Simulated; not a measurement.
# GeH3S (doublet): SPW92, PBE, BLYP over a scan of the distance Ge1–S2, cc-pVDZ, part 2 of 3

Gaussian basis; cc-pVDZ, all electrons in the functionals. The steps go on from the part before.

**12. SPW92, 7.704 Å**

in.yaml

```yaml
crystal:
  periodic: [false, false, false]
  atoms:
    - {symbol: Ge, position_ang: [0.363436, -0.098044, 2.915956]}
    - {symbol: S, position_ang: [0.076871, -0.419295, -4.776007]}
    - {symbol: H, position_ang: [-0.517325, 1.074853, 3.417300]}
    - {symbol: H, position_ang: [-0.209975, -1.454110, 3.385865]}
    - {symbol: H, position_ang: [0.286995, 0.896597, -4.943116]}
basis:
  gaussian: {orbitals: cc-pVDZ}
magnetization: {spin_polarized: true, initial_magnetization: 1}
hamiltonian: {xc: {name: SPW92}}
```

Command:

```sh
> dft run in.yaml --threads 1 --pin off --events-out ev --progress --plain --max-ram 2393MiB
```

Log (excerpt; [...] marks lines left out):

```text
Functional definition: SPW92
  name "SPW92"
  cite "Dirac, Proc. Camb. Phil. Soc. 26, 376 (1930) doi:10.1017/S0305004100016108"
  cite "Slater, Phys. Rev. 81, 385 (1951) doi:10.1103/PhysRev.81.385"
  cite "Perdew & Wang, Phys. Rev. B 45, 13244 (1992) doi:10.1103/PhysRevB.45.13244"
[...]
651 factors; integrals over basis functions are off by at most 1.0e-3 eV
[...]
mean field -67273.38247330 eV, -2472.2512063574 hartree, gradient 2.6e-6 eV, S^2 0.751081; 8 other end points of the search recorded, 0 dependent functions left out
reference -67273.38251425 eV, -2472.2512078621 hartree; 26, 25 occupied and 34, 35 virtual orbitals, 651 factors
Total energy: -67273.38251425 eV, -2472.2512078621 hartree
```

Run time: 9.5 s. Hardware: 1 thread of Arm Neoverse V1, shared host.

From the report: ⟨S²⟩ of the determinant 0.751 (pure doublet: 0.75).

From 2.221 Å: +79.2 kcal/mol.

**13. PBE, 1.739 Å**

in.yaml

```yaml
crystal:
  periodic: [false, false, false]
  atoms:
    - {symbol: Ge, position_ang: [0.031498, 0.011664, 0.525518]}
    - {symbol: S, position_ang: [-0.033187, -0.060851, -1.210765]}
    - {symbol: H, position_ang: [-0.849263, 1.184561, 1.026862]}
    - {symbol: H, position_ang: [-0.541913, -1.344402, 0.995427]}
    - {symbol: H, position_ang: [0.176937, 1.255041, -1.377874]}
basis:
  gaussian: {orbitals: cc-pVDZ}
magnetization: {spin_polarized: true, initial_magnetization: 1}
hamiltonian: {xc: {name: PBE}}
output: {orbitals: {seedname: orbitals}}
```

Launched as before.

Log (excerpt; [...] marks lines left out):

```text
Functional definition: PBE
  name "PBE"
  cite "Perdew, Burke & Ernzerhof, Phys. Rev. Lett. 77, 3865 (1996) doi:10.1103/PhysRevLett.77.3865"
  parent pbe
[...]
652 factors; integrals over basis functions are off by at most 1.4e-3 eV
[...]
mean field -67383.90057253 eV, -2476.3126715922 hartree, gradient 2.8e-5 eV, S^2 0.751312; 0 other end points of the search recorded, 0 dependent functions left out
reference -67383.90060324 eV, -2476.3126727206 hartree; 26, 25 occupied and 34, 35 virtual orbitals, 652 factors
Total energy: -67383.90060324 eV, -2476.3126727206 hartree
```

Wall time 2.3 s (1 thread of Arm Neoverse V1, shared host).

From the report: ⟨S²⟩ of the determinant 0.751 (pure doublet: 0.75).

**14. PBE, 1.989 Å**

in.yaml

```yaml
crystal:
  periodic: [false, false, false]
  atoms:
    - {symbol: Ge, position_ang: [0.034353, 0.014865, 0.602149]}
    - {symbol: S, position_ang: [-0.039632, -0.068075, -1.383744]}
    - {symbol: H, position_ang: [-0.846408, 1.187762, 1.103493]}
    - {symbol: H, position_ang: [-0.539058, -1.341201, 1.072058]}
    - {symbol: H, position_ang: [0.170492, 1.247817, -1.550853]}
basis:
  gaussian: {orbitals: cc-pVDZ}
magnetization: {spin_polarized: true, initial_magnetization: 1}
hamiltonian: {xc: {name: PBE}}
output: {orbitals: {seedname: orbitals}}
```

The command is unchanged.

Log (excerpt; [...] marks lines left out):

```text
Functional definition: PBE
  name "PBE"
  cite "Perdew, Burke & Ernzerhof, Phys. Rev. Lett. 77, 3865 (1996) doi:10.1103/PhysRevLett.77.3865"
  parent pbe
[...]
651 factors; integrals over basis functions are off by at most 9.0e-4 eV
[...]
mean field -67387.01844785 eV, -2476.4272513968 hartree, gradient 2.8e-5 eV, S^2 0.751271; 0 other end points of the search recorded, 0 dependent functions left out
reference -67387.01847851 eV, -2476.4272525235 hartree; 26, 25 occupied and 34, 35 virtual orbitals, 651 factors
Total energy: -67387.01847851 eV, -2476.4272525235 hartree
```

Wall time 2.3 s (1 thread of Arm Neoverse V1, shared host).

From the report: ⟨S²⟩ of the determinant 0.751 (pure doublet: 0.75).

**15. PBE, 2.221 Å**

in.yaml

```yaml
crystal:
  periodic: [false, false, false]
  atoms:
    - {symbol: Ge, position_ang: [0.037001, 0.017833, 0.673218]}
    - {symbol: S, position_ang: [-0.045608, -0.074775, -1.544169]}
    - {symbol: H, position_ang: [-0.843760, 1.190730, 1.174562]}
    - {symbol: H, position_ang: [-0.536410, -1.338233, 1.143127]}
    - {symbol: H, position_ang: [0.164516, 1.241117, -1.711278]}
basis:
  gaussian: {orbitals: cc-pVDZ}
magnetization: {spin_polarized: true, initial_magnetization: 1}
hamiltonian: {xc: {name: PBE}}
output: {orbitals: {seedname: orbitals}}
```

The command is unchanged.

Log (excerpt; [...] marks lines left out):

```text
Functional definition: PBE
  name "PBE"
  cite "Perdew, Burke & Ernzerhof, Phys. Rev. Lett. 77, 3865 (1996) doi:10.1103/PhysRevLett.77.3865"
  parent pbe
[...]
651 factors; integrals over basis functions are off by at most 9.4e-4 eV
[...]
mean field -67387.67569028 eV, -2476.4514046106 hartree, gradient 5.0e-5 eV, S^2 0.751377; 0 other end points of the search recorded, 0 dependent functions left out
reference -67387.67572086 eV, -2476.4514057346 hartree; 26, 25 occupied and 34, 35 virtual orbitals, 651 factors
Total energy: -67387.67572086 eV, -2476.4514057346 hartree
```

It took 2.3 s on 1 thread of Arm Neoverse V1, shared host.

From the report: ⟨S²⟩ of the determinant 0.751 (pure doublet: 0.75).

**16. PBE, 2.460 Å**

in.yaml

```yaml
crystal:
  periodic: [false, false, false]
  atoms:
    - {symbol: Ge, position_ang: [0.039732, 0.020894, 0.746521]}
    - {symbol: S, position_ang: [-0.051773, -0.081686, -1.709636]}
    - {symbol: H, position_ang: [-0.841029, 1.193791, 1.247865]}
    - {symbol: H, position_ang: [-0.533679, -1.335172, 1.216430]}
    - {symbol: H, position_ang: [0.158351, 1.234206, -1.876745]}
basis:
  gaussian: {orbitals: cc-pVDZ}
magnetization: {spin_polarized: true, initial_magnetization: 1}
hamiltonian: {xc: {name: PBE}}
output: {orbitals: {seedname: orbitals}}
```

Same command.

Log (excerpt; [...] marks lines left out):

```text
Functional definition: PBE
  name "PBE"
  cite "Perdew, Burke & Ernzerhof, Phys. Rev. Lett. 77, 3865 (1996) doi:10.1103/PhysRevLett.77.3865"
  parent pbe
[...]
651 factors; integrals over basis functions are off by at most 9.6e-4 eV
[...]
mean field -67387.49338711 eV, -2476.4447050927 hartree, gradient 1.3e-5 eV, S^2 0.751790; 0 other end points of the search recorded, 0 dependent functions left out
reference -67387.49341772 eV, -2476.4447062178 hartree; 26, 25 occupied and 34, 35 virtual orbitals, 651 factors
Total energy: -67387.49341772 eV, -2476.4447062178 hartree
```

It took 2.3 s on 1 thread of Arm Neoverse V1, shared host.

From the report: ⟨S²⟩ of the determinant 0.752 (pure doublet: 0.75).

From 2.221 Å: +4.2 kcal/mol.

**17. PBE, 2.685 Å**

in.yaml

```yaml
crystal:
  periodic: [false, false, false]
  atoms:
    - {symbol: Ge, position_ang: [0.042301, 0.023775, 0.815488]}
    - {symbol: S, position_ang: [-0.057573, -0.088188, -1.865317]}
    - {symbol: H, position_ang: [-0.838460, 1.196672, 1.316832]}
    - {symbol: H, position_ang: [-0.531110, -1.332291, 1.285397]}
    - {symbol: H, position_ang: [0.152551, 1.227704, -2.032426]}
basis:
  gaussian: {orbitals: cc-pVDZ}
magnetization: {spin_polarized: true, initial_magnetization: 1}
hamiltonian: {xc: {name: PBE}}
output: {orbitals: {seedname: orbitals}}
```

Launched as before.

Log (excerpt; [...] marks lines left out):

```text
Functional definition: PBE
  name "PBE"
  cite "Perdew, Burke & Ernzerhof, Phys. Rev. Lett. 77, 3865 (1996) doi:10.1103/PhysRevLett.77.3865"
  parent pbe
[...]
651 factors; integrals over basis functions are off by at most 9.7e-4 eV
[...]
mean field -67387.04489345 eV, -2476.4282232548 hartree, gradient 4.1e-5 eV, S^2 0.752860; 1 other end points of the search recorded, 0 dependent functions left out
reference -67387.04492428 eV, -2476.4282243878 hartree; 26, 25 occupied and 34, 35 virtual orbitals, 651 factors
Total energy: -67387.04492428 eV, -2476.4282243878 hartree
```

Wall time 2.5 s (1 thread of Arm Neoverse V1, shared host).

From the report: ⟨S²⟩ of the determinant 0.753 (pure doublet: 0.75).

From 2.221 Å: +14.5 kcal/mol.

**18. PBE, 3.016 Å**

in.yaml

```yaml
crystal:
  periodic: [false, false, false]
  atoms:
    - {symbol: Ge, position_ang: [0.046081, 0.028012, 0.916947]}
    - {symbol: S, position_ang: [-0.066105, -0.097753, -2.094341]}
    - {symbol: H, position_ang: [-0.834680, 1.200909, 1.418291]}
    - {symbol: H, position_ang: [-0.527330, -1.328054, 1.386856]}
    - {symbol: H, position_ang: [0.144019, 1.218139, -2.261450]}
basis:
  gaussian: {orbitals: cc-pVDZ}
magnetization: {spin_polarized: true, initial_magnetization: 1}
hamiltonian: {xc: {name: PBE}}
output: {orbitals: {seedname: orbitals}}
```

Same command.

Log (excerpt; [...] marks lines left out):

```text
Functional definition: PBE
  name "PBE"
  cite "Perdew, Burke & Ernzerhof, Phys. Rev. Lett. 77, 3865 (1996) doi:10.1103/PhysRevLett.77.3865"
  parent pbe
[...]
651 factors; integrals over basis functions are off by at most 9.9e-4 eV
[...]
mean field -67386.32178328 eV, -2476.4016494462 hartree, gradient 8.8e-5 eV, S^2 0.757683; 1 other end points of the search recorded, 0 dependent functions left out
reference -67386.32181490 eV, -2476.4016506083 hartree; 26, 25 occupied and 34, 35 virtual orbitals, 651 factors
Total energy: -67386.32181490 eV, -2476.4016506083 hartree
```

Run time: 2.6 s. Hardware: 1 thread of Arm Neoverse V1, shared host.

From the report: ⟨S²⟩ of the determinant 0.758 (pure doublet: 0.75).

From 2.221 Å: +31.2 kcal/mol.

**19. PBE, 3.561 Å**

in.yaml

```yaml
crystal:
  periodic: [false, false, false]
  atoms:
    - {symbol: Ge, position_ang: [0.052305, 0.034989, 1.084001]}
    - {symbol: S, position_ang: [-0.080154, -0.113502, -2.471435]}
    - {symbol: H, position_ang: [-0.828456, 1.207886, 1.585345]}
    - {symbol: H, position_ang: [-0.521106, -1.321077, 1.553910]}
    - {symbol: H, position_ang: [0.129970, 1.202390, -2.638544]}
basis:
  gaussian: {orbitals: cc-pVDZ}
magnetization: {spin_polarized: true, initial_magnetization: 1}
hamiltonian: {xc: {name: PBE}}
output: {orbitals: {seedname: orbitals}}
```

Launched as before.

Log (excerpt; [...] marks lines left out):

```text
Functional definition: PBE
  name "PBE"
  cite "Perdew, Burke & Ernzerhof, Phys. Rev. Lett. 77, 3865 (1996) doi:10.1103/PhysRevLett.77.3865"
  parent pbe
[...]
652 factors; integrals over basis functions are off by at most 1.0e-3 eV
[...]
mean field -67385.44966178 eV, -2476.3695995722 hartree, gradient 2.3e-5 eV, S^2 0.775787; 8 other end points of the search recorded, 0 dependent functions left out
reference -67385.44969533 eV, -2476.3696008050 hartree; 26, 25 occupied and 34, 35 virtual orbitals, 652 factors
Total energy: -67385.44969533 eV, -2476.3696008050 hartree
```

Wall time 5.5 s (1 thread of Arm Neoverse V1, shared host).

From the report: ⟨S²⟩ of the determinant 0.776 (pure doublet: 0.75).

From 2.221 Å: +51.3 kcal/mol.

**20. PBE, 4.171 Å**

in.yaml

```yaml
crystal:
  periodic: [false, false, false]
  atoms:
    - {symbol: Ge, position_ang: [0.059270, 0.042798, 1.270980]}
    - {symbol: S, position_ang: [-0.095878, -0.131129, -2.893503]}
    - {symbol: H, position_ang: [-0.821491, 1.215695, 1.772324]}
    - {symbol: H, position_ang: [-0.514141, -1.313268, 1.740889]}
    - {symbol: H, position_ang: [0.114246, 1.184763, -3.060612]}
basis:
  gaussian: {orbitals: cc-pVDZ}
magnetization: {spin_polarized: true, initial_magnetization: 1}
hamiltonian: {xc: {name: PBE}}
output: {orbitals: {seedname: orbitals}}
```

Same command.

Log (excerpt; [...] marks lines left out):

```text
Functional definition: PBE
  name "PBE"
  cite "Perdew, Burke & Ernzerhof, Phys. Rev. Lett. 77, 3865 (1996) doi:10.1103/PhysRevLett.77.3865"
  parent pbe
[...]
653 factors; integrals over basis functions are off by at most 1.0e-3 eV
[...]
mean field -67385.00118190 eV, -2476.3531182406 hartree, gradient 2.7e-6 eV, S^2 0.784762; 8 other end points of the search recorded, 0 dependent functions left out
reference -67385.00121731 eV, -2476.3531195420 hartree; 26, 25 occupied and 34, 35 virtual orbitals, 653 factors
Total energy: -67385.00121731 eV, -2476.3531195420 hartree
```

It took 8 s on 1 thread of Arm Neoverse V1, shared host.

From the report: ⟨S²⟩ of the determinant 0.785 (pure doublet: 0.75).

From 2.221 Å: +61.7 kcal/mol.

**21. PBE, 4.797 Å**

in.yaml

```yaml
crystal:
  periodic: [false, false, false]
  atoms:
    - {symbol: Ge, position_ang: [0.066419, 0.050812, 1.462863]}
    - {symbol: S, position_ang: [-0.112014, -0.149219, -3.326642]}
    - {symbol: H, position_ang: [-0.814342, 1.223709, 1.964207]}
    - {symbol: H, position_ang: [-0.506992, -1.305254, 1.932772]}
    - {symbol: H, position_ang: [0.098110, 1.166673, -3.493751]}
basis:
  gaussian: {orbitals: cc-pVDZ}
magnetization: {spin_polarized: true, initial_magnetization: 1}
hamiltonian: {xc: {name: PBE}}
output: {orbitals: {seedname: orbitals}}
```

Same command.

Log (excerpt; [...] marks lines left out):

```text
Functional definition: PBE
  name "PBE"
  cite "Perdew, Burke & Ernzerhof, Phys. Rev. Lett. 77, 3865 (1996) doi:10.1103/PhysRevLett.77.3865"
  parent pbe
[...]
653 factors; integrals over basis functions are off by at most 1.0e-3 eV
[...]
mean field -67384.83794285 eV, -2476.3471193161 hartree, gradient 5.0e-6 eV, S^2 0.773925; 8 other end points of the search recorded, 0 dependent functions left out
reference -67384.83797994 eV, -2476.3471206791 hartree; 26, 25 occupied and 34, 35 virtual orbitals, 653 factors
Total energy: -67384.83797994 eV, -2476.3471206791 hartree
```

Wall time 11 s (1 thread of Arm Neoverse V1, shared host).

From the report: ⟨S²⟩ of the determinant 0.774 (pure doublet: 0.75).

From 2.221 Å: +65.4 kcal/mol.

**22. PBE, 6.031 Å**

in.yaml

```yaml
crystal:
  periodic: [false, false, false]
  atoms:
    - {symbol: Ge, position_ang: [0.338543, -0.125949, 2.247802]}
    - {symbol: S, position_ang: [0.114209, -0.377437, -3.773775]}
    - {symbol: H, position_ang: [-0.542218, 1.046948, 2.749146]}
    - {symbol: H, position_ang: [-0.234868, -1.482015, 2.717711]}
    - {symbol: H, position_ang: [0.324333, 0.938455, -3.940884]}
basis:
  gaussian: {orbitals: cc-pVDZ}
magnetization: {spin_polarized: true, initial_magnetization: 1}
hamiltonian: {xc: {name: PBE}}
output: {orbitals: {seedname: orbitals}}
```

Same command.

Log (excerpt; [...] marks lines left out):

```text
Functional definition: PBE
  name "PBE"
  cite "Perdew, Burke & Ernzerhof, Phys. Rev. Lett. 77, 3865 (1996) doi:10.1103/PhysRevLett.77.3865"
  parent pbe
[...]
651 factors; integrals over basis functions are off by at most 1.0e-3 eV
[...]
mean field -67384.75800173 eV, -2476.3441815342 hartree, gradient 6.5e-6 eV, S^2 0.754818; 8 other end points of the search recorded, 0 dependent functions left out
reference -67384.75804201 eV, -2476.3441830142 hartree; 26, 25 occupied and 34, 35 virtual orbitals, 651 factors
Total energy: -67384.75804201 eV, -2476.3441830142 hartree
```

Wall time 13 s (1 thread of Arm Neoverse V1, shared host).

From the report: ⟨S²⟩ of the determinant 0.755 (pure doublet: 0.75).

From 2.221 Å: +67.3 kcal/mol.

**23. PBE, 7.704 Å**

in.yaml

```yaml
crystal:
  periodic: [false, false, false]
  atoms:
    - {symbol: Ge, position_ang: [0.363436, -0.098044, 2.915956]}
    - {symbol: S, position_ang: [0.076871, -0.419295, -4.776007]}
    - {symbol: H, position_ang: [-0.517325, 1.074853, 3.417300]}
    - {symbol: H, position_ang: [-0.209975, -1.454110, 3.385865]}
    - {symbol: H, position_ang: [0.286995, 0.896597, -4.943116]}
basis:
  gaussian: {orbitals: cc-pVDZ}
magnetization: {spin_polarized: true, initial_magnetization: 1}
hamiltonian: {xc: {name: PBE}}
output: {orbitals: {seedname: orbitals}}
```

Launched as before.

Log (excerpt; [...] marks lines left out):

```text
Functional definition: PBE
  name "PBE"
  cite "Perdew, Burke & Ernzerhof, Phys. Rev. Lett. 77, 3865 (1996) doi:10.1103/PhysRevLett.77.3865"
  parent pbe
[...]
651 factors; integrals over basis functions are off by at most 1.0e-3 eV
[...]
mean field -67384.74514643 eV, -2476.3437091105 hartree, gradient 1.6e-6 eV, S^2 0.752283; 8 other end points of the search recorded, 0 dependent functions left out
reference -67384.74519075 eV, -2476.3437107394 hartree; 26, 25 occupied and 34, 35 virtual orbitals, 651 factors
Total energy: -67384.74519075 eV, -2476.3437107394 hartree
```

It took 22 s on 1 thread of Arm Neoverse V1, shared host.

From the report: ⟨S²⟩ of the determinant 0.752 (pure doublet: 0.75).

From 2.221 Å: +67.6 kcal/mol.

(Part 2 of 3 ends here.)
